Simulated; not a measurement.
# GeH₄O (triplet): correlated methods under varied settings at distance Ge1–H5 along a hydrogen transfer = 1.742 Å

What do other methods and options give for GeH₄O (triplet) at this geometry, and how long do they take?

Computed with an electronic-structure code, Gaussian basis. Level: the settings change from run to run.

15 further runs of the same task are left out: 13 that didn't finish, 2 set aside as unsound or not needed.

## 1. What is computed

The geometry derives from fragments relaxed apart (PBE0/def2-TZVP) and kept rigid, so it is no stationary point. A hydrogen atom is moved between rigid fragments. No spin-orbit coupling is included. The filled d shell of Ge may be among the frozen orbitals whatever the setting's name suggests; the logs give the count.

6 atoms, charge 0, spin multiplicity 3.

Atoms are counted from 1 here; the program's logs count them from 0.

Bond lengths: Ge1–H2 1.534 Å, Ge1–H3 1.534 Å, Ge1–H4 1.534 Å, Ge1–H5 1.742 Å. Angles: H2–Ge1–H3 109.5°, H2–Ge1–H4 109.5°, H2–Ge1–H5 109.5°, H3–Ge1–H4 109.5°, H3–Ge1–H5 109.5°, H4–Ge1–H5 109.5°.

## 2. CCSD on ROHF/cc-pVDZ

in.yaml

```yaml
crystal:
  periodic: [false, false, false]
  atoms:
    - {symbol: Ge, position_ang: [-0.563534, 0.000000, 0.000000]}
    - {symbol: H, position_ang: [-1.074984, 1.446599, 0.000000]}
    - {symbol: H, position_ang: [-1.074984, -0.723300, 1.252792]}
    - {symbol: H, position_ang: [-1.074984, -0.723299, -1.252792]}
    - {symbol: H, position_ang: [1.178466, 0.000000, 0.000000]}
    - {symbol: O, position_ang: [2.687466, 0.000000, 0.000000]}
basis:
  gaussian: {orbitals: cc-pVDZ}
magnetization: {spin_polarized: false, initial_magnetization: 2}
correlation: {method: ccsd, electrons: outside_noble_gas}
scf: {lower_state_search: off}
```

Run with:

```sh
dft run in.yaml --threads 1 --pin off --events-out ev --progress --plain --max-ram 2393MiB
```

Log:

```text
Functional definition: HF
  name "HF"
  cite "Fock, Z. Phys. 61, 126 (1930) doi:10.1007/BF01340294"
  parent pbe
  exchange = exact_x
  correlation = 0
these checks for a lower state are left out or cut short: stability, starts, cluster_reference, orbital_swaps, neighbouring_geometries, increment
624 factors; integrals over basis functions are off by at most 1.5e-3 eV
mean field evaluation 1: about -58566.5638 eV, gradient 1.7e1 eV
mean field evaluation 2: about -58566.5777 eV, gradient 1.7e1 eV
mean field evaluation 4: about -58569.0606 eV, gradient 3.9e0 eV
mean field evaluation 8: about -58569.5853 eV, gradient 9.0e-1 eV
mean field evaluation 16: about -58569.5966 eV, gradient 5.0e-6 eV
mean field -58569.59662563 eV, -2152.3929760933 hartree, gradient 5.0e-6 eV, S^2 2.000000; 0 other end points of the search recorded, 0 dependent functions left out
15 core orbitals not correlated: weight in the atoms' cores, before any rotation towards them, 0.999 or more for the frozen orbitals, at most 0.000 for the correlated occupied ones
reference -58569.59662563 eV, -2152.3929760933 hartree; 8, 6 occupied and 38, 40 virtual orbitals, 624 factors
second order -6.23753768 eV of doubles, -0.13596965 eV of singles
cycle   1  -7.28448306 eV  change   -9.1e-1 eV  update   7.7e-2
cycle   2  -7.63663541 eV  change   -3.5e-1 eV  update   3.3e-2
cycle   3  -7.67848577 eV  change   -4.2e-2 eV  update   1.8e-2
cycle   4  -7.68354242 eV  change   -5.1e-3 eV  update   1.1e-2
cycle   5  -7.68925666 eV  change   -5.7e-3 eV  update   4.2e-3
cycle   6  -7.69160273 eV  change   -2.3e-3 eV  update   1.4e-3
cycle   7  -7.69215681 eV  change   -5.5e-4 eV  update   5.5e-4
cycle   8  -7.69240186 eV  change   -2.5e-4 eV  update   2.3e-4
cycle   9  -7.69244514 eV  change   -4.3e-5 eV  update   1.1e-4
cycle  10  -7.69241825 eV  change    2.7e-5 eV  update   4.2e-5
cycle  11  -7.69243361 eV  change   -1.5e-5 eV  update   1.7e-5
Total energy: -58577.28905923 eV, -2152.6756678142 hartree
Checks for a lower state left out: stability, starts, cluster_reference, orbital_swaps, neighbouring_geometries, increment
```

Wall time 2.9 s (1 thread of Intel Xeon Platinum 8375C at 2.90GHz, shared host).

From the report: correlation -7.6924 eV; T1 0.033; largest double amplitude 0.05.

## 3. NEVPT4(SD)(10,6)/STO-3G

Edit in.yaml of step 2 so:

```diff
@@ -10,5 +10,4 @@
 basis:
-  gaussian: {orbitals: cc-pVDZ}
+  gaussian: {orbitals: STO-3G}
 magnetization: {spin_polarized: false, initial_magnetization: 2}
-correlation: {method: ccsd, electrons: outside_noble_gas}
-scf: {lower_state_search: off}
+correlation: {method: fic_nevpt4_sd, electrons: outside_noble_gas, active_space: {window: {electrons: 10, orbitals: 6}}}
```

Same command.

Log:

```text
Functional definition: HF
  name "HF"
  cite "Fock, Z. Phys. 61, 126 (1930) doi:10.1007/BF01340294"
  parent pbe
  exchange = exact_x
  correlation = 0
296 factors; integrals over basis functions are off by at most 3.9e-5 eV
mean field evaluation 1: about -57897.9830 eV, gradient 1.3e1 eV
mean field evaluation 2: about -57898.0121 eV, gradient 1.3e1 eV
mean field evaluation 4: about -57901.0198 eV, gradient 3.2e0 eV
mean field evaluation 8: about -57901.2356 eV, gradient 1.8e-1 eV
mean field evaluation 16: about -57901.2361 eV, gradient 2.0e-3 eV
mean field evaluation 32: about -57901.2361 eV, gradient 3.3e-2 eV
mean field evaluation 64: about -57901.1394 eV, gradient 3.3e0 eV
mean field -57901.23612082 eV, -2127.8311805727 hartree, gradient 2.1e-6 eV, S^2 2.000000; 9 other end points of the search recorded, 0 dependent functions left out
reference -57901.23612082 eV, -2127.8311805727 hartree; 23, 21 occupied and 4, 6 virtual orbitals, 296 factors
state -57901.23612599 eV, -2127.8311807627 hartree
state -57901.23612599 eV, -2127.8311807627 hartree; corrected -57903.02975622 eV, -2127.8970954579 hartree
WARN: 4 active orbitals are nearly empty or full. The corrections depend on them more than the energy does, and are more stable in an active space without them
Total energy: -57903.02975622 eV, -2127.8970954579 hartree
```

Run time: 3.2 s. Hardware: 1 thread of Intel Xeon Platinum 8375C at 2.90GHz, shared host.

From the report: 20 determinants; active occupations 2.00, 2.00, 2.00, 2.00, 1.00, 1.00. The report marks this result as in doubt.

## 4. MP2 on UHF/cc-pVDZ

Edit in.yaml of step 3 so:

```diff
@@ -10,4 +10,5 @@
 basis:
-  gaussian: {orbitals: STO-3G}
-magnetization: {spin_polarized: false, initial_magnetization: 2}
-correlation: {method: fic_nevpt4_sd, electrons: outside_noble_gas, active_space: {window: {electrons: 10, orbitals: 6}}}
+  gaussian: {orbitals: cc-pVDZ}
+magnetization: {spin_polarized: true, initial_magnetization: 2}
+correlation: {method: mp2, electrons: outside_noble_gas}
+scf: {lower_state_search: full}
```

Same command.

Log:

```text
Functional definition: HF
  name "HF"
  cite "Fock, Z. Phys. 61, 126 (1930) doi:10.1007/BF01340294"
  parent pbe
  exchange = exact_x
  correlation = 0
624 factors; integrals over basis functions are off by at most 1.5e-3 eV
mean field evaluation 1: about -58567.5849 eV, gradient 1.3e1 eV
mean field evaluation 2: about -58567.6028 eV, gradient 1.3e1 eV
mean field evaluation 4: about -58569.5345 eV, gradient 3.3e0 eV
mean field evaluation 8: about -58569.8385 eV, gradient 6.0e-1 eV
mean field evaluation 16: about -58569.8475 eV, gradient 2.4e-6 eV
mean field evaluation 32: about -58569.8475 eV, gradient 1.1e-6 eV
mean field evaluation 64: about -58569.3264 eV, gradient 8.4e0 eV
mean field evaluation 96: about -58569.8232 eV, gradient 2.4e0 eV
mean field evaluation 128: about -58569.8473 eV, gradient 1.4e-1 eV
mean field evaluation 160: about -58569.8475 eV, gradient 6.7e-6 eV
mean field evaluation 192: about -58569.3064 eV, gradient 8.7e-1 eV
mean field evaluation 224: about -58554.6344 eV, gradient 4.3e0 eV
mean field -58569.84745750 eV, -2152.4021939945 hartree, gradient 2.6e-6 eV, S^2 2.036696; 14 other end points of the search recorded, 0 dependent functions left out
15 core orbitals not correlated: weight in the atoms' cores, before any rotation towards them, 0.999 or more for the frozen orbitals, at most 0.000 for the correlated occupied ones
reference -58569.84745750 eV, -2152.4021939945 hartree; 8, 6 occupied and 38, 40 virtual orbitals, 624 factors
second order -6.16250956 eV of doubles, -0.00000000 eV of singles
Total energy: -58576.00996706 eV, -2152.6286620437 hartree
```

It took 17 s on 1 thread of Intel Xeon Platinum 8375C at 2.90GHz, shared host.

From the report: ⟨S²⟩ of the determinant 2.037 (pure triplet: 2.00).

## 5. CCSDT on ROHF/STO-3G

Edit in.yaml of step 4 so:

```diff
@@ -10,5 +10,5 @@
 basis:
-  gaussian: {orbitals: cc-pVDZ}
-magnetization: {spin_polarized: true, initial_magnetization: 2}
-correlation: {method: mp2, electrons: outside_noble_gas}
+  gaussian: {orbitals: STO-3G}
+magnetization: {spin_polarized: false, initial_magnetization: 2}
+correlation: {method: ccsdt, electrons: outside_noble_gas}
 scf: {lower_state_search: full}
```

The command is unchanged.

Log:

```text
Functional definition: HF
  name "HF"
  cite "Fock, Z. Phys. 61, 126 (1930) doi:10.1007/BF01340294"
  parent pbe
  exchange = exact_x
  correlation = 0
364 factors; integrals over basis functions are off by at most 4.1e-8 eV
mean field evaluation 1: about -57897.9813 eV, gradient 1.3e1 eV
mean field evaluation 2: about -57898.0121 eV, gradient 1.3e1 eV
mean field evaluation 4: about -57901.0200 eV, gradient 3.2e0 eV
mean field evaluation 8: about -57901.2358 eV, gradient 1.8e-1 eV
mean field evaluation 16: about -57901.1070 eV, gradient 2.2e0 eV
mean field evaluation 32: about -57901.2363 eV, gradient 2.0e-3 eV
mean field evaluation 64: about -57901.2363 eV, gradient 2.0e-3 eV
mean field evaluation 96: about -57844.6512 eV, gradient 2.8e1 eV
mean field evaluation 128: about -57901.2363 eV, gradient 9.7e-7 eV
mean field evaluation 160: about -57872.7041 eV, gradient 2.8e1 eV
mean field evaluation 192: about -57901.2362 eV, gradient 7.8e-2 eV
mean field evaluation 224: about -57891.9703 eV, gradient 1.3e-1 eV
mean field -57901.23628788 eV, -2127.8311867121 hartree, gradient 2.3e-6 eV, S^2 2.000000; 15 other end points of the search recorded, 0 dependent functions left out
mean field evaluation 256: about -57898.9612 eV, gradient 1.1e1 eV
mean field evaluation 288: about -57901.0983 eV, gradient 2.2e-1 eV
determinant -57901.23628788 eV, -2127.8311867121 hartree, with singles and doubles -57903.27153328 eV, -2127.9059806011 hartree
determinant -57901.06062421 eV, -2127.8247311911 hartree, with singles and doubles -57902.98438327 eV, -2127.8954280329 hartree
determinant -57901.23628788 eV, -2127.8311867121 hartree, with singles and doubles -57903.27221447 eV, -2127.9060056342 hartree
determinant -57901.06062421 eV, -2127.8247311911 hartree, with singles and doubles -57902.98441036 eV, -2127.8954290282 hartree
mean field evaluation 320: about -57901.1678 eV, gradient 1.3e0 eV
15 core orbitals not correlated, not the lowest: weight in the atoms' cores, before any rotation towards them, 0.806 or more for the frozen orbitals, at most 0.178 for the correlated occupied ones
reference -57901.23628788 eV, -2127.8311867121 hartree; 8, 6 occupied and 4, 6 virtual orbitals, 364 factors
second order -1.26702977 eV of doubles, -0.02550096 eV of singles
cycle   1  -1.74188681 eV  change   -4.5e-1 eV  update   6.1e-2
cycle   2  -2.02725117 eV  change   -2.9e-1 eV  update   2.7e-2
cycle   3  -2.04534020 eV  change   -1.8e-2 eV  update   8.6e-3
cycle   4  -2.05407612 eV  change   -8.7e-3 eV  update   3.8e-3
cycle   5  -2.05417022 eV  change   -9.4e-5 eV  update   1.6e-3
cycle   6  -2.05409496 eV  change    7.5e-5 eV  update   6.0e-4
cycle   7  -2.05451732 eV  change   -4.2e-4 eV  update   3.1e-4
cycle   8  -2.05481836 eV  change   -3.0e-4 eV  update   1.6e-4
cycle   9  -2.05477323 eV  change    4.5e-5 eV  update   8.0e-5
cycle  10  -2.05474347 eV  change    3.0e-5 eV  update   3.7e-5
cycle  11  -2.05472274 eV  change    2.1e-5 eV  update   1.7e-5
cycle  12  -2.05472778 eV  change   -5.0e-6 eV  update   6.7e-6
cycle  13  -2.05473188 eV  change   -4.1e-6 eV  update   2.9e-6
cycle  14  -2.05473274 eV  change   -8.5e-7 eV  update   1.2e-6
Total energy: -57903.29102062 eV, -2127.9066967475 hartree
```

It took 6 s on 1 thread of Intel Xeon Platinum 8375C at 2.90GHz, shared host.

From the report: correlation -2.0547 eV; T1 0.016; largest double amplitude 0.11.

## 6. The runs in one table

Where basis and cores are those of an earlier UCCSDT(Q)/cc-pVDZ run (-58577.4519 eV), and the state is the same kind, the miss against it is given. † marks a result that the program doubts.

```tsv
level	correlated	functions	energy (eV)	from UCCSDT(Q) (meV)	time
CCSD on ROHF/cc-pVDZ	outside noble gas	61	-58577.2891	162.8	2.9 s
NEVPT4(SD)(10,6)/STO-3G †	outside noble gas	27	-57903.0298		3.2 s
MP2 on UHF/cc-pVDZ	outside noble gas	61	-58576.0100	1441.9	17 s
CCSDT on ROHF/STO-3G	outside noble gas	27	-57903.2910		6 s
```

## 7. Results

| quantity | value |
| --- | --- |
| runs | 4 |
| quickest | CCSD on ROHF/cc-pVDZ, 2.9 s |
| slowest | MP2 on UHF/cc-pVDZ, 17 s |

What this shows: Total energies in different bases, with other cores or another treatment of relativity can't be set against each other. MP2 on UHF/cc-pVDZ took 6 times as long as CCSD on ROHF/cc-pVDZ; the jobs differ in more than the method. Among the correlated runs with a miss given, it spans +163 to +1442 meV.
